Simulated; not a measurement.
# Y6CoBi2: where the electrons are, part 2 of 3

Aim: see in Y6CoBi2 how the density differs from that of free atoms, which states sit where, how charge passes between sublattices, how expansion changes the bonding charge and how the functional moves the density. The geometry is as listed and is not relaxed.

DFT PBE, scalar-relativistic, plane waves, PAW. Earlier steps stand in the parts before.

### 6 The cell at 120 % of its volume

Fractional coordinates and the k mesh are kept.

Contents of input.yaml:

```yaml
crystal:
  lattice:
    - [8.9490235337, 0.0, 0.0]
    - [-4.4745117668, 7.7500817193, 0.0]
    - [0.0, 0.0, 4.3749982717]
  atoms:
    - { symbol: "Y", position: [0.232101, 0.0, 0.0], spin: 0.04 }
    - { symbol: "Y", position: [0.0, 0.605171, 0.5], spin: 0.11 }
    - { symbol: "Y", position: [0.394829, 0.394829, 0.5], spin: 0.11 }
    - { symbol: "Y", position: [0.767899, 0.767899, 0.0], spin: 0.04 }
    - { symbol: "Y", position: [0.0, 0.232101, 0.0], spin: 0.04 }
    - { symbol: "Y", position: [0.605171, 0.0, 0.5], spin: 0.11 }
    - { symbol: Co, position: [0.0, 0.0, 0.5], spin: 0.27 }
    - { symbol: Bi, position: [0.33333333, 0.66666667, 0.0] }
    - { symbol: Bi, position: [0.66666667, 0.33333333, 0.0] }
magnetization:
  spin_polarized: true
basis:
  ecutwfc: 420
  fft_grid_basis: typed
kpoints:
  mp_grid: { grid: [6, 6, 8] }
hamiltonian:
  xc: pbe
  pseudopotentials: { kind: paw }
scf:
  occupations: { method: gaussian, width: 0.05 }
output:
  forces: true
  stress: true
  eigenvalues: true
  bader: true
  write_density: true
  volumetric_format: npy
  populations: true
  elf: true
```

Run with:

```bash
dft run input.yaml --threads 2 --pin off --max-ram 4096MiB --backend cpu --events-out ev --progress --plain --runs-dir out
```

What it wrote, shortened:

```text
Warning: RAYON_NUM_THREADS=2 ignored (pool sized by the plan → 2); use --threads N
[...]
Pseudopotentials: kind: paw
Pseudopotential: Y, paw, valence charge 11, recommended cutoff 420 eV (normal), Y.paw
Pseudopotential: Co, paw, valence charge 17, recommended cutoff 420 eV (normal), Co.paw
Pseudopotential: Bi, paw, valence charge 15, recommended cutoff 420 eV (normal), Bi.paw
Functional definition: PBE
[...]
Crystal: 9 atoms, lattice volume = 303.431 Å³
[...]
--- Bader charges: 9 sites ---
  site symbol  charge [e]  shift [e]    m [muB]
     0      Y      1.0087     0.0000     0.0934
     1      Y      1.1324     0.0000     0.2335
     2      Y      1.1324     0.0000     0.2335
     3      Y      1.0087     0.0000     0.0934
     4      Y      1.0087     0.0000     0.0934
     5      Y      1.1324     0.0000     0.2335
     6     Co     -2.6517     0.0000     0.9208
     7     Bi     -1.8857     0.0000     0.1173
     8     Bi     -1.8857     0.0000     0.1173
  estimated error of the sums over rays = 7.4e-4 e
```

It took 6.1 min on 2 threads of Arm Neoverse N1, shared host; peak memory 1.3 GiB.

Deformation density at this volume.

Deformation density in a lattice plane of the grid's cell (edges 8.95 and 8.95 Å, at 0.000 of the third edge), which holds Y and Bi.

Ten even steps from ' ' (-99.24 × 10⁻³ e/Å³) to '@' (20.06 × 10⁻³ e/Å³):
```
@@%%**++####%%%%**##%%%%%%%%%%@@@@@@@@%%####%%@@
%%##****%%@@######%%@@@@@@@@@@@@@@%%##**++**##%%
%%%%##########%%@@@@@@@@@@@@@@%%######****++**##
@@@@%%%%%%%%@@@@@@%%%%%%@@@@%%####@@##**##++**%%
@@@@@@@@@@@@@@##**++++##@@@@%%##%%##  ++%%##%%@@
@@@@@@@@@@@@##**%%%%++##@@@@####%%%%%%@@####@@@@
@@@@@@@@@@##++%%%%##**@@@@%%##**##%%######%%@@@@
%%%%@@@@@@##++******%%@@@@####****####%%%%@@@@%%
%%%%@@@@@@%%######@@@@@@%%######%%%%@@@@@@@@@@%%
%%%%%%@@@@@@@@@@@@@@@@%%%%%%%%@@@@@@@@@@@@@@@@%%
######%%%%@@@@@@@@%%%%%%%%@@@@@@%%####%%@@@@@@%%
******####%%@@@@@@%%%%%%@@@@%%******++##@@@@%%##
##%%######%%@@@@@@@@@@@@@@%%**##%%%%**%%@@%%##**
@@%%@@%%##%%@@@@@@@@@@@@@@##++%%%%**##@@@@####%%
  **%%##%%@@@@@@@@@@@@@@@@##**++++##@@@@%%##%%##
****++##%%@@@@%%%%%%%%@@@@@@%%%%%%@@@@%%####@@**
**++**%%%%%%##########%%@@@@@@@@@@@@@@%%######**
**##%%%%****##@@%%####%%@@@@@@@@@@@@@@%%%%**++**
@@@@%%**++**##%%%%****##%%%%%%%%@@@@@@@@%%####%%
@@@@##**##==  %%%%**####%%%%%%%%@@@@@@@@%%%%%%@@
```
Columns run along the first of these edges and rows up along the second, over one cell in 24 and 20 even steps from the bottom left corner. Atoms in the plane (fractional): Y at (0.23, 0.00), Y at (0.77, 0.77), Y at (1.00, 0.23), Bi at (0.33, 0.67), Bi at (0.67, 0.33).

- Co–Y (3.02 Å): Δρ is +0.01 e/Å³ at the midpoint.
- Bi–Y (3.51 Å): Δρ is +0.01 e/Å³ at the midpoint.
- In all about 0.19 e an atom is rearranged against the free atoms.
- Bader charges: Y +1.01 to +1.13, Co −2.65 and Bi −1.89 e.

[end of part 2 of 3]
